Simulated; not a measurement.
# Cl₂FH₃O₃W: single points with varied inputs, part 2 of 2

Gaussian basis; the settings change from run to run. The steps go on from the part before.

### Step 7. wB97M-V/def2-TZVPP

This run has coordinates scaled by 1.05, a point charge of -1.00 e beside it.

The input, in.yaml:

```yaml
crystal:
  periodic: [false, false, false]
  atoms:
    - {symbol: O, position_ang: [-1.006696, -1.655531, -0.213574]}
    - {symbol: W, position_ang: [-0.101125, 0.031830, 0.086340]}
    - {symbol: O, position_ang: [1.026980, -0.543842, 1.577794]}
    - {symbol: O, position_ang: [-0.968274, 1.046391, -1.344448]}
    - {symbol: F, position_ang: [1.028015, 1.667723, 0.205632]}
    - {symbol: Cl, position_ang: [-1.802656, 0.762624, 1.645778]}
    - {symbol: Cl, position_ang: [1.581795, -0.814825, -1.523405]}
    - {symbol: H, position_ang: [-0.816018, -2.463964, -0.783496]}
    - {symbol: H, position_ang: [1.771888, -0.005776, 1.994869]}
    - {symbol: H, position_ang: [-0.713911, 1.975382, -1.645500]}
basis:
  gaussian: {orbitals: def2-TZVPP, point_charges: [{charge: -1.00, position_ang: [5.644, -0.100, 0.332]}]}
hamiltonian: {xc: {name: wB97M-V}}
output: {forces: true}
```

On the command line:

```console
$ dft run in.yaml --threads 2 --pin off --events-out ev --progress --plain --max-ram 20480MiB --backend cuda --devices 0, --max-vram 18GiB
```

Log (excerpt; [...] marks lines left out):

```text
Functional definition: wB97M-V
  name "wB97M-V"
  cite "Mardirossian & Head-Gordon, J. Chem. Phys. 144, 214110 (2016) doi:10.1063/1.4952647"
  cite "Becke, J. Chem. Phys. 107, 8554 (1997) doi:10.1063/1.475007"
  cite "Vydrov & Van Voorhis, J. Chem. Phys. 133, 244103 (2010) doi:10.1063/1.3521275"
  # Of w^i u^j: cxij and so on, Table III.
[...]
  gx(w, u) = 1 - cx + cx01*u + cx10*w
  gss(w, u) = css00 + css04*u^4 + css10*w + css20*w^2 + css43*w^4*u^3
  gos(w, u) = cos00 + cos10*w + (cos20 + cos21*u)*w^2 + (cos60 + cos61*u)*w^6
[...]
      + integral(e_c_pw_mod_opposite_spin*gos(b97_w_opposite, b97_u_opposite)) + vv10(b, c)
1746 factors; their error is unknown
323 factors; integrals over basis functions are off by at most 3.1e-5 eV
[...]
Atom 0 at    -1.006696    -1.655531    -0.213574 Å, force     1.363997     0.789222    -0.554736 eV/Å
Atom 1 at    -0.101125     0.031830     0.086340 Å, force     1.962344    -0.049423    -0.298320 eV/Å
Atom 2 at     1.026980    -0.543842     1.577794 Å, force    -0.731021     1.876193    -1.552375 eV/Å
Atom 3 at    -0.968274     1.046391    -1.344448 Å, force     1.425879     0.473926     1.284410 eV/Å
Atom 4 at     1.028015     1.667723     0.205632 Å, force    -1.723143    -2.196456    -0.166670 eV/Å
Atom 5 at    -1.802656     0.762624     1.645778 Å, force     1.026795    -0.508332    -1.038323 eV/Å
Atom 6 at     1.581795    -0.814825    -1.523405 Å, force    -1.540820     0.685868     1.333998 eV/Å
Atom 7 at    -0.816018    -2.463964    -0.783496 Å, force    -0.131721     1.924938     1.171713 eV/Å
Atom 8 at     1.771888    -0.005776     1.994869 Å, force    -1.294688    -0.960660    -1.120110 eV/Å
Atom 9 at    -0.713911     1.975382    -1.645500 Å, force    -0.304004    -2.034317     0.854781 eV/Å
Dipole moment:     0.402716    -0.145580    -0.062449 e Å
```

Run time: 4.3 s. Hardware: 1 × H100 (card shared with other runs) with 2 threads of AMD EPYC 7R13, shared host; peak host memory 1 GiB.

Largest force 2.797 eV/Å, dipole 2.08 D.

### Step 8. wB97X/def2-mTZVPP

Options: the search for lower states set to off.

The input, in.yaml:

```yaml
crystal:
  periodic: [false, false, false]
  atoms:
    - {symbol: O, position_ang: [-0.958758, -1.576696, -0.203404]}
    - {symbol: W, position_ang: [-0.096309, 0.030314, 0.082229]}
    - {symbol: O, position_ang: [0.978076, -0.517945, 1.502661]}
    - {symbol: O, position_ang: [-0.922166, 0.996563, -1.280427]}
    - {symbol: F, position_ang: [0.979062, 1.588307, 0.195840]}
    - {symbol: Cl, position_ang: [-1.716815, 0.726309, 1.567408]}
    - {symbol: Cl, position_ang: [1.506471, -0.776024, -1.450862]}
    - {symbol: H, position_ang: [-0.777160, -2.346632, -0.746186]}
    - {symbol: H, position_ang: [1.687513, -0.005501, 1.899875]}
    - {symbol: H, position_ang: [-0.679916, 1.881316, -1.567143]}
basis:
  gaussian: {orbitals: def2-mTZVPP}
hamiltonian: {xc: {name: wB97X}}
scf: {lower_state_search: off}
```

On the command line:

```console
$ dft run in.yaml --threads 2 --pin off --events-out ev --progress --plain --max-ram 20480MiB --backend cpu
```

Log (excerpt; [...] marks lines left out):

```text
Functional definition: wB97X
  name "wB97X"
  cite "Chai & Head-Gordon, J. Chem. Phys. 128, 084106 (2008) doi:10.1063/1.2834918"
  cite "Becke, J. Chem. Phys. 107, 8554 (1997) doi:10.1063/1.475007"
[...]
  # The coefficients of nought are those of the uniform gas.
[...]
      + exact_x_lr(omega)
[...]
      + integral(e_c_pw_opposite_spin*poly(b97_u_opposite, 1, cos1, cos2, cos3, cos4))
[...]
1665 factors; their error is unknown
472 factors; integrals over basis functions are off by at most 5.6e-6 eV
[...]
mean field -35785.69025664 eV, -1315.0998605196 hartree, gradient 5.5e-6 eV, S^2 0.000000; 0 other end points of the search recorded, 0 dependent functions left out
reference -35785.69022547 eV, -1315.0998593738 hartree; 42, 42 occupied and 159, 159 virtual orbitals, 1665 factors
Total energy: -35785.69022547 eV, -1315.0998593738 hartree
Checks for a lower state left out: stability, starts, cluster_reference, orbital_swaps, neighbouring_geometries, increment
```

Wall time 8.5 s (2 threads of AMD EPYC 7R13, shared host).

### Step 9. B97/ANO-RCC-VTZP

Options: atoms shaken by 0.03 Å.

The input, in.yaml:

```yaml
crystal:
  periodic: [false, false, false]
  atoms:
    - {symbol: O, position_ang: [-0.954449, -1.580916, -0.172607]}
    - {symbol: W, position_ang: [-0.062580, 0.018452, 0.028503]}
    - {symbol: O, position_ang: [0.988921, -0.495627, 1.509365]}
    - {symbol: O, position_ang: [-0.941332, 1.035425, -1.280114]}
    - {symbol: F, position_ang: [1.012688, 1.591604, 0.287140]}
    - {symbol: Cl, position_ang: [-1.731728, 0.722504, 1.567612]}
    - {symbol: Cl, position_ang: [1.493096, -0.754562, -1.477631]}
    - {symbol: H, position_ang: [-0.756088, -2.302654, -0.798009]}
    - {symbol: H, position_ang: [1.697582, -0.049072, 1.934413]}
    - {symbol: H, position_ang: [-0.641518, 1.861585, -1.547963]}
basis:
  gaussian: {orbitals: ANO-RCC-VTZP}
hamiltonian: {xc: {name: B97}}
output: {forces: true}
```

On the command line:

```console
$ dft run in.yaml --threads 2 --pin off --events-out ev --progress --plain --max-ram 20480MiB --backend cuda --devices 0, --max-vram 18GiB
```

Log (excerpt; [...] marks lines left out):

```text
Functional definition: B97
  name "B97"
  cite "Becke, J. Chem. Phys. 107, 8554 (1997) doi:10.1063/1.475007"
[...]
      + integral(e_c_pw_opposite_spin*poly(b97_u_opposite, cos0, cos1, cos2))
2941 factors; their error is unknown
[...]
mean field -473386.12445023 eV, -17396.6192009062 hartree, gradient 1.8e-5 eV, S^2 0.000000; 0 other end points of the search recorded, 0 dependent functions left out
[...]
reference -473386.12450869 eV, -17396.6192030545 hartree; 72, 72 occupied and 262, 262 virtual orbitals, 2941 factors
Total energy: -473386.12450869 eV, -17396.6192030545 hartree
Relativity: scalar
Atom 0 at    -0.954449    -1.580916    -0.172607 Å, force     0.021268    -0.937528    -0.816593 eV/Å
Atom 1 at    -0.062580     0.018452     0.028503 Å, force    -0.193569     1.257784     2.319708 eV/Å
Atom 2 at     0.988921    -0.495627     1.509365 Å, force    -1.232903    -1.072539    -1.078253 eV/Å
Atom 3 at    -0.941332     1.035425    -1.280114 Å, force    -0.341874    -2.503390     0.806032 eV/Å
Atom 4 at     1.012688     1.591604     0.287140 Å, force    -0.267291     0.001038    -0.604490 eV/Å
Atom 5 at    -1.731728     0.722504     1.567612 Å, force     0.357614    -0.202065    -0.392886 eV/Å
Atom 6 at     1.493096    -0.754562    -1.477631 Å, force     0.392944    -0.185517    -0.445991 eV/Å
Atom 7 at    -0.756088    -2.302654    -0.798009 Å, force    -0.229017     0.438440     0.543345 eV/Å
Atom 8 at     1.697582    -0.049072     1.934413 Å, force     0.767344     0.768416     0.428346 eV/Å
Atom 9 at    -0.641518     1.861585    -1.547963 Å, force     0.725482     2.435361    -0.759219 eV/Å
Dipole moment:     0.180266    -0.218328    -0.275368 e Å
```

Run time: 12 s. Hardware: 1 × H100 (card shared with other runs) with 2 threads of AMD EPYC 7R13, shared host; peak host memory 1.7 GiB.

Largest force 2.652 eV/Å, dipole 1.90 D.

### Step 10. B3LYP5/x2c-TZVPPall

Options: finite nuclei, high accuracy.

The input, in.yaml:

```yaml
crystal:
  periodic: [false, false, false]
  atoms:
    - {symbol: O, position_ang: [-0.958758, -1.576696, -0.203404]}
    - {symbol: W, position_ang: [-0.096309, 0.030314, 0.082229]}
    - {symbol: O, position_ang: [0.978076, -0.517945, 1.502661]}
    - {symbol: O, position_ang: [-0.922166, 0.996563, -1.280427]}
    - {symbol: F, position_ang: [0.979062, 1.588307, 0.195840]}
    - {symbol: Cl, position_ang: [-1.716815, 0.726309, 1.567408]}
    - {symbol: Cl, position_ang: [1.506471, -0.776024, -1.450862]}
    - {symbol: H, position_ang: [-0.777160, -2.346632, -0.746186]}
    - {symbol: H, position_ang: [1.687513, -0.005501, 1.899875]}
    - {symbol: H, position_ang: [-0.679916, 1.881316, -1.567143]}
basis:
  gaussian: {orbitals: x2c-TZVPPall, nuclear_model: gaussian}
hamiltonian: {xc: {name: B3LYP5}}
accuracy: high
output: {forces: true}
```

Same command.

Log (excerpt; [...] marks lines left out):

```text
Functional definition: B3LYP5
  name "B3LYP5"
  cite "Stephens, Devlin, Chabalowski & Frisch, J. Phys. Chem. 98, 11623 (1994) doi:10.1021/j100096a001"
  cite "Becke, Phys. Rev. A 38, 3098 (1988) doi:10.1103/PhysRevA.38.3098"
  cite "Lee, Yang & Parr, Phys. Rev. B 37, 785 (1988) doi:10.1103/PhysRevB.37.785"
  cite "Vosko, Wilk & Nusair, Can. J. Phys. 58, 1200 (1980) doi:10.1139/p80-159"
[...]
5849 factors; integrals over basis functions are off by at most 4.4e-8 eV
[...]
mean field -473333.16308029 eV, -17394.6729064595 hartree, gradient 4.3e-8 eV, S^2 0.000000; 0 other end points of the search recorded, 0 dependent functions left out
[...]
reference -473333.16312918 eV, -17394.6729082562 hartree; 72, 72 occupied and 275, 275 virtual orbitals, 5849 factors
Total energy: -473333.16312918 eV, -17394.6729082562 hartree
Relativity: scalar
Atom 0 at    -0.958758    -1.576696    -0.203404 Å, force    -0.189445    -0.253607    -0.008592 eV/Å
Atom 1 at    -0.096309     0.030314     0.082229 Å, force    -0.031928    -0.036943     0.001692 eV/Å
Atom 2 at     0.978076    -0.517945     1.502661 Å, force     0.162842    -0.123358     0.248282 eV/Å
Atom 3 at    -0.922166     0.996563    -1.280427 Å, force    -0.167654     0.140126    -0.235829 eV/Å
Atom 4 at     0.979062     1.588307     0.195840 Å, force     0.181469     0.268478     0.022140 eV/Å
Atom 5 at    -1.716815     0.726309     1.567408 Å, force    -0.235939     0.090497     0.210386 eV/Å
Atom 6 at     1.506471    -0.776024    -1.450862 Å, force     0.224694    -0.109517    -0.213098 eV/Å
Atom 7 at    -0.777160    -2.346632    -0.746186 Å, force     0.010628    -0.042773    -0.030572 eV/Å
Atom 8 at     1.687513    -0.005501     1.899875 Å, force     0.040968     0.018961     0.029678 eV/Å
Atom 9 at    -0.679916     1.881316    -1.567143 Å, force     0.004365     0.048135    -0.024088 eV/Å
Dipole moment:    -0.014851    -0.084611    -0.035885 e Å
```

Wall time 19 s (1 × H100 (card shared with other runs) with 2 threads of AMD EPYC 7R13, shared host); peak host memory 1.6 GiB.

Largest force 0.329 eV/Å, dipole 0.45 D.

### Step 11. The runs in one table

```
              level  charge  multiplicity               geometry  functions  energy (eV)     time
       HF/def2-SVPD       0             3                relaxed        205   -35666.564  3.2 min
     HF/def2-mTZVPP       0             1                relaxed        201   -35686.426    2.9 s
    RPBE/def2-mTZVP       0             1  relaxed, point charge        180   -35786.757    4.3 s
   BHLYP/def2-TZVPP       0             3                relaxed        306   -35778.618     17 s
     RPA/def2-TZVPD       0             1                relaxed        322   -35754.968      9 s
 wB97M-V/def2-TZVPP       0             1   scaled, point charge        306   -35782.572    4.3 s
  wB97X/def2-mTZVPP       0             1                relaxed        201   -35785.690    8.5 s
   B97/ANO-RCC-VTZP       0             1                 shaken        334  -473386.125     12 s
B3LYP5/x2c-TZVPPall       0             1                relaxed        347  -473333.163     19 s
```

### Step 12. What came out

What follows sums up all 2 parts.

| quantity | value |
| --- | --- |
| runs | 9 |
| quickest | HF/def2-mTZVPP, 2.9 s |
| slowest | HF/def2-SVPD, 3.2 min |
| spread of total energies, same state and geometry | 437646.7 eV |

In words: HF/def2-SVPD took 67 times as long as HF/def2-mTZVPP. The jobs differ in tasks and options as well as level. The totals spread over 437647 eV; they can't be compared across methods or bases. Some of these runs are scalar-relativistic and others not, which shifts the totals of all-electron atoms past neon by eV; core potentials, where a basis has them, take the core out of the total altogether. At the PBE0-D4/def2-TZVP geometry and in the same state, runs without warnings or point charges leave forces up to 0.33 eV/Å (B3LYP5/x2c-TZVPPall), against 2.7 eV/Å where the atoms were moved.
